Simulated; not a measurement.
**TiNCl (singlet): PBE, revPBE, r2SCAN, PBE0, B3LYP, wB97M-V, B2PLYP, RKS PBE0, RPA-PBE over vertical spin and charge gaps and displaced geometries, def2-SVP**

Aim: run TiNCl (singlet) with these functionals over vertical spin and charge gaps and displaced geometries, and hold them against the top wave-function level at the same points.

Computed with an electronic-structure code, Gaussian basis. Level: def2-SVP, all electrons in the functionals, frozen cores in the correlation of double hybrids and RPA.

The runs, in order: PBE, revPBE, r2SCAN, PBE0, B3LYP, wB97M-V, B2PLYP, RKS PBE0, RPA-PBE, at charge 0, singlet; charge 1, doublet; displaced geometry v1; displaced geometry v2 (not every functional at every point).

9 further runs of the same task are left out: 3 that didn't finish, 6 set aside as unsound or not needed. Runs told in other sessions of the task aren't counted.

### Step 1. The system

The geometry is a PBE0/def2-TZVP stationary point (not a proven minimum).

3 atoms, charge 0, spin multiplicity 1.

Atoms are counted from 1 here; the program's logs count them from 0.

Bond lengths: Ti1–N2 1.545 Å, Ti1–Cl3 2.275 Å. Angles: N2–Ti1–Cl3 118.0°.

Coordinates:

```mol
ClNTi
  3D, bonds by distance, orders not assigned

  3  2  0  0  0  0  0  0  0  0999 V2000
    0.0000   -0.3563   -0.6604 Ti  0  0
    0.0000    0.8064   -1.6778 N   0  0
    0.0000    0.1625    1.5545 Cl  0  0
  1  2  8  0
  1  3  8  0
M  END
```

No dispersion term is added; wB97M-V holds VV10 nonlocal correlation. B3LYP takes the VWN-RPA correlation.

The geometry shown and the zero of energy belong to the point charge 0, singlet. The yardstick, UCCSD(T), and other wave-function levels (R restricted, U unrestricted, valence and pair active spaces) come from earlier runs.

### Step 2. PBE, charge 0, singlet

in.yaml reads:

```yaml
crystal:
  periodic: [false, false, false]
  atoms:
    - {symbol: Ti, position_ang: [0.000000, -0.356338, -0.660404]}
    - {symbol: N, position_ang: [0.000000, 0.806371, -1.677793]}
    - {symbol: Cl, position_ang: [0.000000, 0.162532, 1.554506]}
basis:
  gaussian: {orbitals: def2-SVP}
magnetization: {spin_polarized: true, initial_magnetization: 0}
hamiltonian: {xc: {name: PBE}}
output: {orbitals: {seedname: orbitals}}
```

Started as:

```console
$ dft run in.yaml --threads 1 --pin off --events-out ev --progress --plain --max-ram 2393MiB
```

What it wrote:

```text
Functional definition: PBE
  name "PBE"
  cite "Perdew, Burke & Ernzerhof, Phys. Rev. Lett. 77, 3865 (1996) doi:10.1103/PhysRevLett.77.3865"
  parent pbe
  parameter kappa = 0.804
  parameter beta = 0.06672455060314922
  exchange = pbe_x(kappa = kappa, mu = beta*pi^2/3)
  correlation = pbe_c(beta = beta)
747 factors; their error is unknown
mean field evaluation 1: about -37092.6866 eV, gradient 6.1e1 eV
mean field evaluation 2: about -36832.7058 eV, gradient 1.9e2 eV
mean field evaluation 4: about -37067.6522 eV, gradient 9.3e1 eV
mean field evaluation 8: about -37107.2651 eV, gradient 9.7e-2 eV
mean field -37107.26509658 eV, -1363.6668400915 hartree, gradient 6.7e-6 eV, S^2 0.000000; 0 other end points of the search recorded, 0 dependent functions left out
reference -37107.26516833 eV, -1363.6668427285 hartree; 23, 23 occupied and 40, 40 virtual orbitals, 747 factors
Total energy: -37107.26516833 eV, -1363.6668427285 hartree
```

Wall time 3 s (1 thread of Arm Neoverse V1, shared host).

From the report: ⟨S²⟩ of the determinant 0.000 (pure singlet: 0.00).

### Step 3. PBE, charge 1, doublet

in.yaml: that of step 2 with these lines changed.

```diff
@@ -8,3 +8,4 @@
   gaussian: {orbitals: def2-SVP}
-magnetization: {spin_polarized: true, initial_magnetization: 0}
+total_charge: 1
+magnetization: {spin_polarized: true, initial_magnetization: 1}
 hamiltonian: {xc: {name: PBE}}
```

The command is unchanged.

What it wrote, shortened:

```text
Functional definition: PBE
  name "PBE"
  cite "Perdew, Burke & Ernzerhof, Phys. Rev. Lett. 77, 3865 (1996) doi:10.1103/PhysRevLett.77.3865"
  parent pbe
[...]
747 factors; their error is unknown
[...]
mean field -37098.21083510 eV, -1363.3341021194 hartree, gradient 1.7e-5 eV, S^2 0.758201; 11 other end points of the search recorded, 0 dependent functions left out
reference -37098.21092388 eV, -1363.3341053820 hartree; 23, 22 occupied and 40, 41 virtual orbitals, 747 factors
Total energy: -37098.21092388 eV, -1363.3341053820 hartree
```

It took 24 s on 1 thread of Arm Neoverse V1, shared host.

From the report: ⟨S²⟩ of the determinant 0.758 (pure doublet: 0.75).

From charge 0, singlet: +873.6 kJ/mol.

### Step 4. PBE, displaced geometry v1

in.yaml reads:

```yaml
crystal:
  periodic: [false, false, false]
  atoms:
    - {symbol: Ti, position_ang: [-0.017048, -0.369739, -0.639214]}
    - {symbol: N, position_ang: [-0.017882, 0.776827, -1.667756]}
    - {symbol: Cl, position_ang: [0.030082, 0.192298, 1.521930]}
basis:
  gaussian: {orbitals: def2-SVP}
magnetization: {spin_polarized: true, initial_magnetization: 0}
hamiltonian: {xc: {name: PBE}}
output: {orbitals: {seedname: orbitals}}
```

The command is unchanged.

What it wrote, shortened:

```text
Functional definition: PBE
  name "PBE"
  cite "Perdew, Burke & Ernzerhof, Phys. Rev. Lett. 77, 3865 (1996) doi:10.1103/PhysRevLett.77.3865"
  parent pbe
[...]
747 factors; their error is unknown
[...]
mean field -37107.24882643 eV, -1363.6662421746 hartree, gradient 6.6e-6 eV, S^2 0.000000; 0 other end points of the search recorded, 0 dependent functions left out
reference -37107.24889779 eV, -1363.6662447972 hartree; 23, 23 occupied and 40, 40 virtual orbitals, 747 factors
Total energy: -37107.24889779 eV, -1363.6662447972 hartree
```

Wall time 3 s (1 thread of Arm Neoverse V1, shared host).

From the report: ⟨S²⟩ of the determinant 0.000 (pure singlet: 0.00).

From charge 0, singlet: +1.6 kJ/mol.

### Step 5. PBE, displaced geometry v2

in.yaml reads:

```yaml
crystal:
  periodic: [false, false, false]
  atoms:
    - {symbol: Ti, position_ang: [0.055876, -0.348783, -0.663316]}
    - {symbol: N, position_ang: [-0.108998, 0.822300, -1.669111]}
    - {symbol: Cl, position_ang: [-0.032378, 0.146037, 1.555008]}
basis:
  gaussian: {orbitals: def2-SVP}
magnetization: {spin_polarized: true, initial_magnetization: 0}
hamiltonian: {xc: {name: PBE}}
output: {orbitals: {seedname: orbitals}}
```

Launched as before.

What it wrote, shortened:

```text
Functional definition: PBE
  name "PBE"
  cite "Perdew, Burke & Ernzerhof, Phys. Rev. Lett. 77, 3865 (1996) doi:10.1103/PhysRevLett.77.3865"
  parent pbe
[...]
747 factors; their error is unknown
[...]
mean field -37107.27305434 eV, -1363.6671325341 hartree, gradient 6.8e-6 eV, S^2 0.000000; 0 other end points of the search recorded, 0 dependent functions left out
reference -37107.27312620 eV, -1363.6671351746 hartree; 23, 23 occupied and 40, 40 virtual orbitals, 747 factors
Total energy: -37107.27312620 eV, -1363.6671351746 hartree
```

Run time: 3 s. Hardware: 1 thread of Arm Neoverse V1, shared host.

From the report: ⟨S²⟩ of the determinant 0.000 (pure singlet: 0.00).

From charge 0, singlet: -0.8 kJ/mol.

### Step 6. revPBE, charge 0, singlet

in.yaml reads:

```yaml
crystal:
  periodic: [false, false, false]
  atoms:
    - {symbol: Ti, position_ang: [0.000000, -0.356338, -0.660404]}
    - {symbol: N, position_ang: [0.000000, 0.806371, -1.677793]}
    - {symbol: Cl, position_ang: [0.000000, 0.162532, 1.554506]}
basis:
  gaussian: {orbitals: def2-SVP}
magnetization: {spin_polarized: true, initial_magnetization: 0}
hamiltonian: {xc: {name: revPBE}}
```

Launched as before.

What it wrote, shortened:

```text
Functional definition: revPBE
  name "revPBE"
  cite "Zhang & Yang, Phys. Rev. Lett. 80, 890 (1998) doi:10.1103/PhysRevLett.80.890"
  cite "Perdew, Burke & Ernzerhof, Phys. Rev. Lett. 77, 3865 (1996) doi:10.1103/PhysRevLett.77.3865"
[...]
747 factors; their error is unknown
[...]
mean field -37114.74272181 eV, -1363.9416377504 hartree, gradient 6.8e-6 eV, S^2 0.000000; 0 other end points of the search recorded, 0 dependent functions left out
reference -37114.74281008 eV, -1363.9416409943 hartree; 23, 23 occupied and 40, 40 virtual orbitals, 747 factors
Total energy: -37114.74281008 eV, -1363.9416409943 hartree
```

Run time: 3.1 s. Hardware: 1 thread of Arm Neoverse V1, shared host.

From the report: ⟨S²⟩ of the determinant 0.000 (pure singlet: 0.00).

### Step 7. revPBE, charge 1, doublet

in.yaml: that of step 6 with these lines changed.

```diff
@@ -8,3 +8,4 @@
   gaussian: {orbitals: def2-SVP}
-magnetization: {spin_polarized: true, initial_magnetization: 0}
+total_charge: 1
+magnetization: {spin_polarized: true, initial_magnetization: 1}
 hamiltonian: {xc: {name: revPBE}}
```

Launched as before.

What it wrote, shortened:

```text
Functional definition: revPBE
  name "revPBE"
  cite "Zhang & Yang, Phys. Rev. Lett. 80, 890 (1998) doi:10.1103/PhysRevLett.80.890"
  cite "Perdew, Burke & Ernzerhof, Phys. Rev. Lett. 77, 3865 (1996) doi:10.1103/PhysRevLett.77.3865"
[...]
747 factors; their error is unknown
[...]
mean field -37105.75057189 eV, -1363.6111823360 hartree, gradient 1.3e-5 eV, S^2 0.758799; 9 other end points of the search recorded, 0 dependent functions left out
reference -37105.75067969 eV, -1363.6111862973 hartree; 23, 22 occupied and 40, 41 virtual orbitals, 747 factors
Total energy: -37105.75067969 eV, -1363.6111862973 hartree
```

Run time: 19 s. Hardware: 1 thread of Arm Neoverse V1, shared host.

From the report: ⟨S²⟩ of the determinant 0.759 (pure doublet: 0.75).

From charge 0, singlet: +867.6 kJ/mol.

### Step 8. r2SCAN, charge 0, singlet

in.yaml: that of step 7 with these lines changed.

```diff
@@ -8,4 +8,4 @@
   gaussian: {orbitals: def2-SVP}
-total_charge: 1
-magnetization: {spin_polarized: true, initial_magnetization: 1}
-hamiltonian: {xc: {name: revPBE}}
+magnetization: {spin_polarized: true, initial_magnetization: 0}
+hamiltonian: {xc: {name: r2SCAN}}
+output: {forces: true}
```

Launched as before.

What it wrote, shortened:

```text
Functional definition: r2SCAN
  name "r2SCAN"
  cite "Furness, Kaplan, Ning, Perdew & Sun, J. Phys. Chem. Lett. 11, 8208 (2020) doi:10.1021/acs.jpclett.0c02405"
  cite "Furness, Kaplan, Ning, Perdew & Sun, J. Phys. Chem. Lett. 11, 9248 (2020) doi:10.1021/acs.jpclett.0c03077"
  parent r2scan
[...]
747 factors; their error is unknown
[...]
reference -37117.52303442 eV, -1364.0438123541 hartree; 23, 23 occupied and 40, 40 virtual orbitals, 747 factors
Total energy: -37117.52303442 eV, -1364.0438123541 hartree
Atom 0 at     0.000000    -0.356338    -0.660404 Å, force     0.000000    -0.625515     0.441286 eV/Å
Atom 1 at     0.000000     0.806371    -1.677793 Å, force     0.000000     0.580496    -0.406787 eV/Å
Atom 2 at     0.000000     0.162532     1.554506 Å, force    -0.000000     0.045019    -0.034499 eV/Å
Dipole moment:    -0.000000    -1.173047    -0.386449 e Å
```

It took 8 s on 1 thread of Arm Neoverse V1, shared host.

From the report: ⟨S²⟩ of the determinant 0.000 (pure singlet: 0.00).

### Step 9. r2SCAN, charge 1, doublet

in.yaml: that of step 8 with these lines changed.

```diff
@@ -8,4 +8,4 @@
   gaussian: {orbitals: def2-SVP}
-magnetization: {spin_polarized: true, initial_magnetization: 0}
+total_charge: 1
+magnetization: {spin_polarized: true, initial_magnetization: 1}
 hamiltonian: {xc: {name: r2SCAN}}
-output: {forces: true}
```

The command is unchanged.

What it wrote, shortened:

```text
Functional definition: r2SCAN
  name "r2SCAN"
  cite "Furness, Kaplan, Ning, Perdew & Sun, J. Phys. Chem. Lett. 11, 8208 (2020) doi:10.1021/acs.jpclett.0c02405"
  cite "Furness, Kaplan, Ning, Perdew & Sun, J. Phys. Chem. Lett. 11, 9248 (2020) doi:10.1021/acs.jpclett.0c03077"
  parent r2scan
[...]
747 factors; their error is unknown
[...]
mean field -37108.37506200 eV, -1363.7076305687 hartree, gradient 9.3e-6 eV, S^2 0.767898; 8 other end points of the search recorded, 0 dependent functions left out
reference -37108.37509990 eV, -1363.7076319614 hartree; 23, 22 occupied and 40, 41 virtual orbitals, 747 factors
Total energy: -37108.37509990 eV, -1363.7076319614 hartree
```

It took 35 s on 1 thread of Arm Neoverse V1, shared host.

From the report: ⟨S²⟩ of the determinant 0.768 (pure doublet: 0.75).

From charge 0, singlet: +882.6 kJ/mol.

### Step 10. r2SCAN, displaced geometry v1

in.yaml reads:

```yaml
crystal:
  periodic: [false, false, false]
  atoms:
    - {symbol: Ti, position_ang: [-0.017048, -0.369739, -0.639214]}
    - {symbol: N, position_ang: [-0.017882, 0.776827, -1.667756]}
    - {symbol: Cl, position_ang: [0.030082, 0.192298, 1.521930]}
basis:
  gaussian: {orbitals: def2-SVP}
magnetization: {spin_polarized: true, initial_magnetization: 0}
hamiltonian: {xc: {name: r2SCAN}}
```

Same command.

What it wrote, shortened:

```text
Functional definition: r2SCAN
  name "r2SCAN"
  cite "Furness, Kaplan, Ning, Perdew & Sun, J. Phys. Chem. Lett. 11, 8208 (2020) doi:10.1021/acs.jpclett.0c02405"
  cite "Furness, Kaplan, Ning, Perdew & Sun, J. Phys. Chem. Lett. 11, 9248 (2020) doi:10.1021/acs.jpclett.0c03077"
  parent r2scan
[...]
747 factors; their error is unknown
[...]
mean field -37117.51001948 eV, -1364.0433340640 hartree, gradient 1.1e-5 eV, S^2 0.000000; 0 other end points of the search recorded, 0 dependent functions left out
reference -37117.51007425 eV, -1364.0433360768 hartree; 23, 23 occupied and 40, 40 virtual orbitals, 747 factors
Total energy: -37117.51007425 eV, -1364.0433360768 hartree
```

It took 7.5 s on 1 thread of Arm Neoverse V1, shared host.

From the report: ⟨S²⟩ of the determinant 0.000 (pure singlet: 0.00).

From charge 0, singlet: +1.3 kJ/mol.

### Step 11. r2SCAN, displaced geometry v2

in.yaml reads:

```yaml
crystal:
  periodic: [false, false, false]
  atoms:
    - {symbol: Ti, position_ang: [0.055876, -0.348783, -0.663316]}
    - {symbol: N, position_ang: [-0.108998, 0.822300, -1.669111]}
    - {symbol: Cl, position_ang: [-0.032378, 0.146037, 1.555008]}
basis:
  gaussian: {orbitals: def2-SVP}
magnetization: {spin_polarized: true, initial_magnetization: 0}
hamiltonian: {xc: {name: r2SCAN}}
```

Same command.

What it wrote, shortened:

```text
Functional definition: r2SCAN
  name "r2SCAN"
  cite "Furness, Kaplan, Ning, Perdew & Sun, J. Phys. Chem. Lett. 11, 8208 (2020) doi:10.1021/acs.jpclett.0c02405"
  cite "Furness, Kaplan, Ning, Perdew & Sun, J. Phys. Chem. Lett. 11, 9248 (2020) doi:10.1021/acs.jpclett.0c03077"
  parent r2scan
[...]
747 factors; their error is unknown
[...]
mean field -37117.52733815 eV, -1364.0439705135 hartree, gradient 4.0e-6 eV, S^2 0.000000; 0 other end points of the search recorded, 0 dependent functions left out
reference -37117.52739290 eV, -1364.0439725253 hartree; 23, 23 occupied and 40, 40 virtual orbitals, 747 factors
Total energy: -37117.52739290 eV, -1364.0439725253 hartree
```

Run time: 7 s. Hardware: 1 thread of Arm Neoverse V1, shared host.

From the report: ⟨S²⟩ of the determinant 0.000 (pure singlet: 0.00).

From charge 0, singlet: -0.4 kJ/mol.

### Step 12. PBE0, charge 0, singlet

in.yaml reads:

```yaml
crystal:
  periodic: [false, false, false]
  atoms:
    - {symbol: Ti, position_ang: [0.000000, -0.356338, -0.660404]}
    - {symbol: N, position_ang: [0.000000, 0.806371, -1.677793]}
    - {symbol: Cl, position_ang: [0.000000, 0.162532, 1.554506]}
basis:
  gaussian: {orbitals: def2-SVP}
magnetization: {spin_polarized: true, initial_magnetization: 0}
hamiltonian: {xc: {name: PBE0}}
output: {forces: true, orbitals: {seedname: orbitals}}
```

Same command.

What it wrote, shortened:

```text
Functional definition: PBE0
  name "PBE0"
  cite "Adamo & Barone, J. Chem. Phys. 110, 6158 (1999) doi:10.1063/1.478522"
  cite "Perdew, Burke & Ernzerhof, Phys. Rev. Lett. 77, 3865 (1996) doi:10.1103/PhysRevLett.77.3865"
  parent pbe
[...]
652 factors; integrals over basis functions are off by at most 7.6e-4 eV
[...]
reference -37108.27076473 eV, -1363.7037977144 hartree; 23, 23 occupied and 40, 40 virtual orbitals, 652 factors
Total energy: -37108.27076473 eV, -1363.7037977144 hartree
Atom 0 at     0.000000    -0.356338    -0.660404 Å, force     0.000000     0.376071    -0.306222 eV/Å
Atom 1 at     0.000000     0.806371    -1.677793 Å, force    -0.000000    -0.373358     0.333864 eV/Å
Atom 2 at     0.000000     0.162532     1.554506 Å, force    -0.000000    -0.002713    -0.027642 eV/Å
Dipole moment:    -0.000000    -1.168574    -0.415904 e Å
```

Run time: 4.5 s. Hardware: 1 thread of Arm Neoverse V1, shared host.

From the report: ⟨S²⟩ of the determinant 0.000 (pure singlet: 0.00).

### Step 13. PBE0, charge 1, doublet

in.yaml: that of step 12 with these lines changed.

```diff
@@ -8,4 +8,5 @@
   gaussian: {orbitals: def2-SVP}
-magnetization: {spin_polarized: true, initial_magnetization: 0}
+total_charge: 1
+magnetization: {spin_polarized: true, initial_magnetization: 1}
 hamiltonian: {xc: {name: PBE0}}
-output: {forces: true, orbitals: {seedname: orbitals}}
+output: {orbitals: {seedname: orbitals}}
```

Same command.

What it wrote, shortened:

```text
Functional definition: PBE0
  name "PBE0"
  cite "Adamo & Barone, J. Chem. Phys. 110, 6158 (1999) doi:10.1063/1.478522"
  cite "Perdew, Burke & Ernzerhof, Phys. Rev. Lett. 77, 3865 (1996) doi:10.1103/PhysRevLett.77.3865"
  parent pbe
[...]
652 factors; integrals over basis functions are off by at most 7.6e-4 eV
[...]
mean field -37098.92351120 eV, -1363.3602924832 hartree, gradient 3.6e-5 eV, S^2 0.775005; 5 other end points of the search recorded, 0 dependent functions left out
reference -37098.92357634 eV, -1363.3602948769 hartree; 23, 22 occupied and 40, 41 virtual orbitals, 652 factors
Total energy: -37098.92357634 eV, -1363.3602948769 hartree
```

Wall time 7.5 s (1 thread of Arm Neoverse V1, shared host).

From the report: ⟨S²⟩ of the determinant 0.775 (pure doublet: 0.75).

From charge 0, singlet: +901.9 kJ/mol.

### Step 14. PBE0, displaced geometry v1

in.yaml reads:

```yaml
crystal:
  periodic: [false, false, false]
  atoms:
    - {symbol: Ti, position_ang: [-0.017048, -0.369739, -0.639214]}
    - {symbol: N, position_ang: [-0.017882, 0.776827, -1.667756]}
    - {symbol: Cl, position_ang: [0.030082, 0.192298, 1.521930]}
basis:
  gaussian: {orbitals: def2-SVP}
magnetization: {spin_polarized: true, initial_magnetization: 0}
hamiltonian: {xc: {name: PBE0}}
output: {orbitals: {seedname: orbitals}}
```

The command is unchanged.

What it wrote, shortened:

```text
Functional definition: PBE0
  name "PBE0"
  cite "Adamo & Barone, J. Chem. Phys. 110, 6158 (1999) doi:10.1063/1.478522"
  cite "Perdew, Burke & Ernzerhof, Phys. Rev. Lett. 77, 3865 (1996) doi:10.1103/PhysRevLett.77.3865"
  parent pbe
[...]
652 factors; integrals over basis functions are off by at most 7.3e-4 eV
[...]
mean field -37108.26226461 eV, -1363.7034853408 hartree, gradient 4.3e-5 eV, S^2 0.000000; 0 other end points of the search recorded, 0 dependent functions left out
reference -37108.26232102 eV, -1363.7034874138 hartree; 23, 23 occupied and 40, 40 virtual orbitals, 652 factors
Total energy: -37108.26232102 eV, -1363.7034874138 hartree
```

Run time: 3.9 s. Hardware: 1 thread of Arm Neoverse V1, shared host.

From the report: ⟨S²⟩ of the determinant 0.000 (pure singlet: 0.00).

From charge 0, singlet: +0.8 kJ/mol.

### Step 15. PBE0, displaced geometry v2

in.yaml reads:

```yaml
crystal:
  periodic: [false, false, false]
  atoms:
    - {symbol: Ti, position_ang: [0.055876, -0.348783, -0.663316]}
    - {symbol: N, position_ang: [-0.108998, 0.822300, -1.669111]}
    - {symbol: Cl, position_ang: [-0.032378, 0.146037, 1.555008]}
basis:
  gaussian: {orbitals: def2-SVP}
magnetization: {spin_polarized: true, initial_magnetization: 0}
hamiltonian: {xc: {name: PBE0}}
output: {orbitals: {seedname: orbitals}}
```

Launched as before.

What it wrote, shortened:

```text
Functional definition: PBE0
  name "PBE0"
  cite "Adamo & Barone, J. Chem. Phys. 110, 6158 (1999) doi:10.1063/1.478522"
  cite "Perdew, Burke & Ernzerhof, Phys. Rev. Lett. 77, 3865 (1996) doi:10.1103/PhysRevLett.77.3865"
  parent pbe
[...]
652 factors; integrals over basis functions are off by at most 7.8e-4 eV
[...]
mean field -37108.26532924 eV, -1363.7035979639 hartree, gradient 6.3e-5 eV, S^2 0.000000; 0 other end points of the search recorded, 0 dependent functions left out
reference -37108.26538598 eV, -1363.7036000491 hartree; 23, 23 occupied and 40, 40 virtual orbitals, 652 factors
Total energy: -37108.26538598 eV, -1363.7036000491 hartree
```

Run time: 4 s. Hardware: 1 thread of Arm Neoverse V1, shared host.

From the report: ⟨S²⟩ of the determinant 0.000 (pure singlet: 0.00).

From charge 0, singlet: +0.5 kJ/mol.

### Step 16. B3LYP, charge 0, singlet

in.yaml reads:

```yaml
crystal:
  periodic: [false, false, false]
  atoms:
    - {symbol: Ti, position_ang: [0.000000, -0.356338, -0.660404]}
    - {symbol: N, position_ang: [0.000000, 0.806371, -1.677793]}
    - {symbol: Cl, position_ang: [0.000000, 0.162532, 1.554506]}
basis:
  gaussian: {orbitals: def2-SVP}
magnetization: {spin_polarized: true, initial_magnetization: 0}
hamiltonian: {xc: {name: B3LYP}}
```

Launched as before.

What it wrote, shortened:

```text
Functional definition: B3LYP
  name "B3LYP"
  cite "Stephens, Devlin, Chabalowski & Frisch, J. Phys. Chem. 98, 11623 (1994) doi:10.1021/j100096a001"
  cite "Becke, Phys. Rev. A 38, 3098 (1988) doi:10.1103/PhysRevA.38.3098"
  cite "Lee, Yang & Parr, Phys. Rev. B 37, 785 (1988) doi:10.1103/PhysRevB.37.785"
  cite "Vosko, Wilk & Nusair, Can. J. Phys. 58, 1200 (1980) doi:10.1139/p80-159"
[...]
652 factors; integrals over basis functions are off by at most 7.6e-4 eV
[...]
mean field -37120.36356868 eV, -1364.1482000628 hartree, gradient 1.3e-5 eV, S^2 0.000000; 1 other end points of the search recorded, 0 dependent functions left out
reference -37120.36383189 eV, -1364.1482097356 hartree; 23, 23 occupied and 40, 40 virtual orbitals, 652 factors
Total energy: -37120.36383189 eV, -1364.1482097356 hartree
```

Run time: 3.9 s. Hardware: 1 thread of Arm Neoverse V1, shared host.

From the report: ⟨S²⟩ of the determinant 0.000 (pure singlet: 0.00).

(Part 1 of 3 ends here.)
